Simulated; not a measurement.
# GaP: a line through an energy map, part 2 of 2

Aim: follow the energy of GaP (P6_3mc, No. 186; 4 atoms in the cell) along one coordinate, shift of Ga1 along [0 0 1], with the other held at volume per atom at fixed shape = 18.91 Å³.

DFT PBE, scalar-relativistic, plane waves, PAW. Earlier steps stand in the parts before.

## (6) Point (0.000 Å, 18.91 Å³)

Input file input.yaml:

```yaml
crystal:
  lattice:
    - [3.7567930165, 0.0, 0.0]
    - [-1.8783965082, 3.253478189, 0.0]
    - [0.0, 0.0, 6.1888409034]
  atoms:
    - { symbol: Ga, position: [0.6666666667, 0.3333333333, 0.4999502684] }
    - { symbol: Ga, position: [0.3333333333, 0.6666666667, 0.9999502684] }
    - { symbol: P, position: [0.6666666667, 0.3333333333, 0.8740497316] }
    - { symbol: P, position: [0.3333333333, 0.6666666667, 0.3740497316] }
basis:
  ecutwfc: 420
kpoints:
  mp_grid: { grid: [9, 9, 4] }
hamiltonian:
  xc: pbe
  pseudopotentials: { kind: paw, paw: { folder: soft_1 } }
scf:
  occupations: { method: gaussian, width: 0.05 }
output:
  forces: true
  stress: true
  eigenvalues: true
  write_density: true
  write_potential: true
  elf: true
  volumetric_format: npy
```

The run is started by

```console
dft run input.yaml --threads 1 --pin off --max-ram 2048MiB --backend cpu --events-out ev --progress --plain --runs-dir out
```

Standard output, cut to the lines that bear on the results:

```text
[...]
SCF converged after 8 iterations
Free energy (F): -9078.881946 eV
[...]
E sigma→0 (E₀):  -9078.881946 eV
Fermi energy:    8.794014 eV
[...]
--- Forces (eV/Å), atoms counted from 1 ---
  atom   1  Ga    -0.00000000    -0.00000000     0.03625019
  atom   2  Ga     0.00000000     0.00000000     0.03625019
  atom   3  P      0.00000000     0.00000000    -0.03626165
  atom   4  P     -0.00000000    -0.00000000    -0.03626165
[...]
--- Stress (GPa, compression-positive) ---
        9.357358       0.000000       0.000000
        0.000000       9.357358       0.000000
        0.000000       0.000000       9.488988
  P = ⅓ Tr σ = 9.4012 GPa (94.012 kbar)
--- Band table (eV; the first three rows and the last of 36) ---
  k-point 0: bands = ["-6.8158", "-6.7052", "-6.6996", "-6.6996", "-6.6817", "-6.6817", "-6.5958", "-6.5958", "-6.5700", "-6.5700", "-5.0773", "-2.7882", "0.9042", "6.7042", "6.7042", "7.8744", "8.0674", "8.0674", "9.5991", "10.4766", "11.6666", "11.6666"]
[...]
```

Wall time 17 s (1 thread of Arm Neoverse N1, shared host); peak memory 0.36 GiB.

Density in a lattice plane of the grid's cell (edges 3.76 and 6.19 Å, at 0.333 of the third edge), which holds Ga and P.

Values in e/Å³, 12 rows by 8 columns:
```
 0.33  0.21  0.23  0.43  0.71  0.33  0.49  0.67
 0.24  0.12  0.14  0.34  0.63  0.33  0.45  0.58
 0.12  0.06  0.07  0.18  0.48  0.76  0.69  0.36
 0.09  0.04  0.05  0.12  0.32  0.54  0.48  0.24
 0.13  0.08  0.09  0.18  0.66  3.26  2.06  0.40
 0.28  0.21  0.21  0.31  2.16 32.63 16.54  0.83
 0.33  0.33  0.33  0.36  0.71  3.29  2.07  0.49
 0.24  0.28  0.27  0.23  0.22  0.26  0.24  0.21
 0.12  0.16  0.16  0.11  0.08  0.06  0.06  0.08
 0.09  0.11  0.11  0.08  0.06  0.06  0.05  0.06
 0.14  0.15  0.15  0.14  0.15  0.17  0.17  0.14
 0.26  0.24  0.24  0.30  0.47  0.55  0.55  0.41
```
Columns run along the first of these edges and rows up along the second, over one cell in 8 and 12 even steps from the bottom left corner. Atoms in the plane (fractional): Ga at (0.67, 0.50), P at (0.67, 0.87).

ELF in the same plane.

Ten even steps from ' ' (0.00) to '@' (0.88):
```
##==::--++##@@@@**----##@@@@
##==----++%%@@##::    ==@@@@
##==::::++%%%%**..    --%%%%
++--....==**%%%%**==++##%%##
==..    ::++##@@@@@@@@@@%%**
::      ..--**%%%%@@@@%%##++
..      ..::--============--
::......::::::::::..::::::::
--==----==--::::      ..::::
++********==--..        ::--
##########**--::      ..::==
##%%####%%##==--::....::--++
############++--::::::::--**
++********++==--::::::::--==
==++++++==--::....    ....::
::--====--::..            ..
..::::::::....            ..
::::::::::::::------------::
--::::::--==++**##****##**++
++--::::==**%%@@%%####%%@@%%
```
Columns run along the first of these edges and rows up along the second, over one cell in 14 and 20 even steps from the bottom left corner. Atoms in the plane (fractional): Ga at (0.67, 0.50), P at (0.67, 0.87).

Both are smooth fields of the valence electrons: close to the nuclei they are not physical.

The highest ELF values outside the cores: 0.91 on the P–Ga line, 0.8 Å from P.

That is 52 meV/atom from the zero.

## (7) The run at (0.095 Å, 18.91 Å³)

input.yaml: that of step 6 with these lines changed.

```diff
@@ -6,4 +6,4 @@
   atoms:
-    - { symbol: Ga, position: [0.6666666667, 0.3333333333, 0.4999502684] }
-    - { symbol: Ga, position: [0.3333333333, 0.6666666667, 0.9999502684] }
+    - { symbol: Ga, position: [0.6666666667, 0.3333333333, 0.5148542481] }
+    - { symbol: Ga, position: [0.3333333333, 0.6666666667, 1.0148542481] }
     - { symbol: P, position: [0.6666666667, 0.3333333333, 0.8740497316] }
@@ -23,5 +23 @@
   eigenvalues: true
-  write_density: true
-  write_potential: true
-  elf: true
-  volumetric_format: npy
```

The run is started by

```console
dft run input.yaml --threads 1 --pin off --max-ram 2048MiB --backend cpu --events-out ev --progress --plain --runs-dir out
```

Standard output, cut to the lines that bear on the results:

```text
Warning: RAYON_NUM_THREADS=1 ignored (pool sized by the plan → 1); use --threads N
[...]
Pseudopotentials: kind: paw
Pseudopotential: Ga, paw, valence charge 13, recommended cutoff 420 eV (normal), <dir>
Pseudopotential: P, paw, valence charge 5, recommended cutoff 420 eV (normal), <dir>
Functional definition: PBE
[...]
Crystal: 4 atoms, lattice volume = 75.644 Å³
Basis set: ecut = 420 eV, 1509 PW (Γ), exchange–correlation on 54×54×90 points (8 copies of the dense FFT grid, shifted against one another)
Bands: 22, of which v1, the nominal top of the filled ones, is band 18 counted from 1 (17 counted from 0)
Symmetry: 12 space group operations
Space group: P63mc (ITA 186), of the structure as read, at distance tolerance 4.2e-5 Å
k-points: 36 of 324 (time reversal used)
[...]
SCF iter   1: F=—  HF=-9079.128763 eV  |F-HF|=—  |Δ(HF+E_count)|=         —  Δρ=4.91e-2  dr2=1.53e0  ethr=3.10e-3  ⟨swp⟩=6.7  Hψ=4174  notcnv=0
[...]
SCF iter   8: F=-9078.777507 eV  HF=-9078.777507 eV  |F-HF|=8.43e-8  |Δ(HF+E_count)|=   3.65e-6  Δρ=6.83e-6  dr2=3.83e-8  ethr=2.78e-10  ⟨swp⟩=5.9  Hψ=4326  notcnv=0
[...]
SCF converged after 8 iterations
Free energy (F): -9078.777507 eV
[...]
E sigma→0 (E₀):  -9078.777507 eV
Fermi energy:    8.920629 eV
[...]
--- Forces (eV/Å), atoms counted from 1 ---
  atom   1  Ga    -0.00000000    -0.00000000    -1.23359011
  atom   2  Ga    -0.00000000     0.00000000    -1.23359011
  atom   3  P      0.00000000     0.00000000     1.23359195
  atom   4  P      0.00000000    -0.00000000     1.23359195
[...]
--- Stress (GPa, compression-positive) ---
        6.888404       0.000000       0.000000
        0.000000       6.888404       0.000000
        0.000000       0.000000      15.192467
  P = ⅓ Tr σ = 9.6564 GPa (96.564 kbar)
--- Band table (eV; the first three rows and the last of 36) ---
[... band rows left out ...]
[...]
```

Wall time 14 s (1 thread of Arm Neoverse N1, shared host); peak memory 0.35 GiB.

That is 79 meV/atom from the zero.

## (8) Changed: mp_grid.grid [6, 6, 3], lower_state_search standard

input.yaml: that of step 7 with these lines changed.

```diff
@@ -13,3 +13,3 @@
 kpoints:
-  mp_grid: { grid: [9, 9, 4] }
+  mp_grid: { grid: [6, 6, 3] }
 hamiltonian:
@@ -19,5 +19,6 @@
   occupations: { method: gaussian, width: 0.05 }
+  lower_state_search: standard
 output:
   forces: true
+  eigenvalues: true
   stress: true
-  eigenvalues: true
```

The run is started by

```console
dft run input.yaml --threads 1 --pin off --max-ram 2048MiB --backend cpu --events-out ev --progress --plain --runs-dir out
```

Standard output, cut to the lines that bear on the results:

```text
Warning: RAYON_NUM_THREADS=1 ignored (pool sized by the plan → 1); use --threads N
[...]
Pseudopotentials: kind: paw
Pseudopotential: Ga, paw, valence charge 13, recommended cutoff 420 eV (normal), <dir>
Pseudopotential: P, paw, valence charge 5, recommended cutoff 420 eV (normal), <dir>
Functional definition: PBE
[...]
Crystal: 4 atoms, lattice volume = 75.644 Å³
Basis set: ecut = 420 eV, 1509 PW (Γ), exchange–correlation on 54×54×90 points (8 copies of the dense FFT grid, shifted against one another)
Bands: 22, of which v1, the nominal top of the filled ones, is band 18 counted from 1 (17 counted from 0)
Symmetry: 12 space group operations
Space group: P63mc (ITA 186), of the structure as read, at distance tolerance 4.2e-5 Å
k-points: 14 of 108 (time reversal used)
[...]
SCF iter   1: F=—  HF=-9079.109647 eV  |F-HF|=—  |Δ(HF+E_count)|=         —  Δρ=4.93e-2  dr2=1.55e0  ethr=3.10e-3  ⟨swp⟩=6.7  Hψ=1613  notcnv=0
[...]
SCF iter   8: F=-9078.753131 eV  HF=-9078.753131 eV  |F-HF|=8.82e-8  |Δ(HF+E_count)|=   3.79e-6  Δρ=6.96e-6  dr2=3.91e-8  ethr=2.78e-10  ⟨swp⟩=5.7  Hψ=1663  notcnv=0
[...]
SCF converged after 8 iterations
Free energy (F): -9078.753131 eV
[...]
E sigma→0 (E₀):  -9078.753131 eV
Fermi energy:    8.874554 eV
[...]
--- Forces (eV/Å), atoms counted from 1 ---
  atom   1  Ga    -0.00000000    -0.00000000    -1.23485211
  atom   2  Ga    -0.00000000     0.00000000    -1.23485211
  atom   3  P      0.00000000     0.00000000     1.23485283
  atom   4  P      0.00000000    -0.00000000     1.23485283
[...]
--- Stress (GPa, compression-positive) ---
        6.959153       0.000000       0.000000
        0.000000       6.959153       0.000000
        0.000000       0.000000      15.219077
  P = ⅓ Tr σ = 9.7125 GPa (97.125 kbar)
--- Band table (eV; the first three rows and the last of 14) ---
[... band rows left out ...]
[...]
```

It took 5.5 s on 1 thread of Arm Neoverse N1, shared host; peak memory 0.31 GiB.

| run | ending | energy change | pressure (GPa) | gap (eV) | force (eV/Å) | cycles | time |
| --- | --- | --- | --- | --- | --- | --- | --- |
| step 7 | converged | 0 | 9.7 | 1.41 | 1.23 | 8 | 14 s |
| variant | converged | +6.1 meV/atom | 9.7 | 1.30 | 1.23 | 8 | 5.5 s |

Changing the k-point mesh and search for lower states moves the energy by +6.1 meV/atom, and the gap on the mesh goes from 1.41 to 1.30 eV. A gap read on a mesh depends on which points the mesh holds, and a coarse mesh shifts the density too. Cost: 5.5 s against 14 s.

## (9) Grid point (0.286 Å, 18.91 Å³)

input.yaml: that of step 7 with these lines changed.

```diff
@@ -6,4 +6,4 @@
   atoms:
-    - { symbol: Ga, position: [0.6666666667, 0.3333333333, 0.5148542481] }
-    - { symbol: Ga, position: [0.3333333333, 0.6666666667, 1.0148542481] }
+    - { symbol: Ga, position: [0.6666666667, 0.3333333333, 0.5446778467] }
+    - { symbol: Ga, position: [0.3333333333, 0.6666666667, 1.0446778467] }
     - { symbol: P, position: [0.6666666667, 0.3333333333, 0.8740497316] }
```

The run is started by

```console
dft run input.yaml --threads 1 --pin off --max-ram 2048MiB --backend cpu --events-out ev --progress --plain --runs-dir out
```

Standard output, cut to the lines that bear on the results:

```text
Warning: RAYON_NUM_THREADS=1 ignored (pool sized by the plan → 1); use --threads N
[...]
Pseudopotentials: kind: paw
Pseudopotential: Ga, paw, valence charge 13, recommended cutoff 420 eV (normal), <dir>
Pseudopotential: P, paw, valence charge 5, recommended cutoff 420 eV (normal), <dir>
Functional definition: PBE
[...]
Crystal: 4 atoms, lattice volume = 75.644 Å³
Basis set: ecut = 420 eV, 1509 PW (Γ), exchange–correlation on 54×54×90 points (8 copies of the dense FFT grid, shifted against one another)
Bands: 22, of which v1, the nominal top of the filled ones, is band 18 counted from 1 (17 counted from 0)
Symmetry: 12 space group operations
Space group: P63mc (ITA 186), of the structure as read, at distance tolerance 4.2e-5 Å
k-points: 36 of 324 (time reversal used)
[...]
SCF iter   1: F=—  HF=-9078.071515 eV  |F-HF|=—  |Δ(HF+E_count)|=         —  Δρ=4.90e-2  dr2=1.68e0  ethr=3.10e-3  ⟨swp⟩=6.7  Hψ=4098  notcnv=0
[...]
SCF iter   8: F=-9077.663288 eV  HF=-9077.663287 eV  |F-HF|=7.55e-8  |Δ(HF+E_count)|=   2.55e-6  Δρ=7.16e-6  dr2=3.63e-8  ethr=2.78e-10  ⟨swp⟩=8.7  Hψ=4174  notcnv=0
[...]
SCF converged after 8 iterations
Free energy (F): -9077.663288 eV
[...]
E sigma→0 (E₀):  -9077.663288 eV
Fermi energy:    8.776113 eV
[...]
--- Forces (eV/Å), atoms counted from 1 ---
  atom   1  Ga    -0.00000000    -0.00000000    -5.15469467
  atom   2  Ga    -0.00000000     0.00000000    -5.15469467
  atom   3  P      0.00000000     0.00000000     5.15470929
  atom   4  P      0.00000000    -0.00000000     5.15470929
[...]
--- Stress (GPa, compression-positive) ---
        2.798267       0.000000       0.000000
        0.000000       2.798267       0.000000
        0.000000       0.000000      35.463912
  P = ⅓ Tr σ = 13.6868 GPa (136.868 kbar)
--- Band table (eV; the first three rows and the last of 36) ---
[... band rows left out ...]
[...]
```

Wall time 14 s (1 thread of Arm Neoverse N1, shared host); peak memory 0.35 GiB.

Energy on the map's scale: 357 meV/atom.

## (10) Results

The summary covers parts 1 to 2.

| shift of Ga1 along [0 0 1], its symmetry partners moved as symmetry demands (measured in the relaxed cell) (Å) | step | energy (meV/atom) | slope (meV/atom per Å) | pressure (GPa) | band gap on the k-mesh (eV) | largest force on an atom (eV/Å) |
| --- | --- | --- | --- | --- | --- | --- |
| −0.286 | 3 | 213 | −881 | 12.03 | 0.56 | 1.82 |
| −0.191 | 4 | 134 | −738 | 10.83 | 0.84 | 1.52 |
| −0.095 | 5 | 76 | −456 | 9.88 | 1.23 | 0.94 |
| 0.000 | 6 | 52 | −18 | 9.40 | 1.46 | 0.04 |
| 0.095 | 7 | 79 | 597 | 9.66 | 1.41 | 1.23 |
| 0.191 | – | 173 | 1419 | 10.96 | 1.07 | 2.93 |
| 0.286 | 9 | 357 | 2495 | 13.69 | 0.64 | 5.16 |

Energies count from the relaxed crystal. Rows without a step come from runs not printed here or follow by symmetry. Slopes come from the forces (and the stress, where the cell changes), not from differences of energies.

| run | outcome |
| --- | --- |
| step 8, run with mp_grid.grid [6, 6, 3], lower_state_search standard (against step 7) | +6.1 meV/atom; the gap on the mesh goes from 1.41 to 1.30 eV |

In words: The lowest point of the line is at 0.000 Å, 52 meV/atom from the zero. Energies and slopes round the minimum, fitted together, put the minimum at 0.0033 Å, with a curvature of about 5500 meV/atom per Å². The well is lopsided: two grid steps out, the energy rises by 82 meV/atom towards smaller values and 120 meV/atom towards larger ones. The highest point computed, at 0.286 Å, lies 305 meV/atom above the lowest. This is one cut through a surface in two coordinates; the map's lowest point lies off it. 

The gaps are Kohn-Sham values of a semilocal functional, not quasiparticle or optical gaps. Such gaps usually fall short of the measured ones.
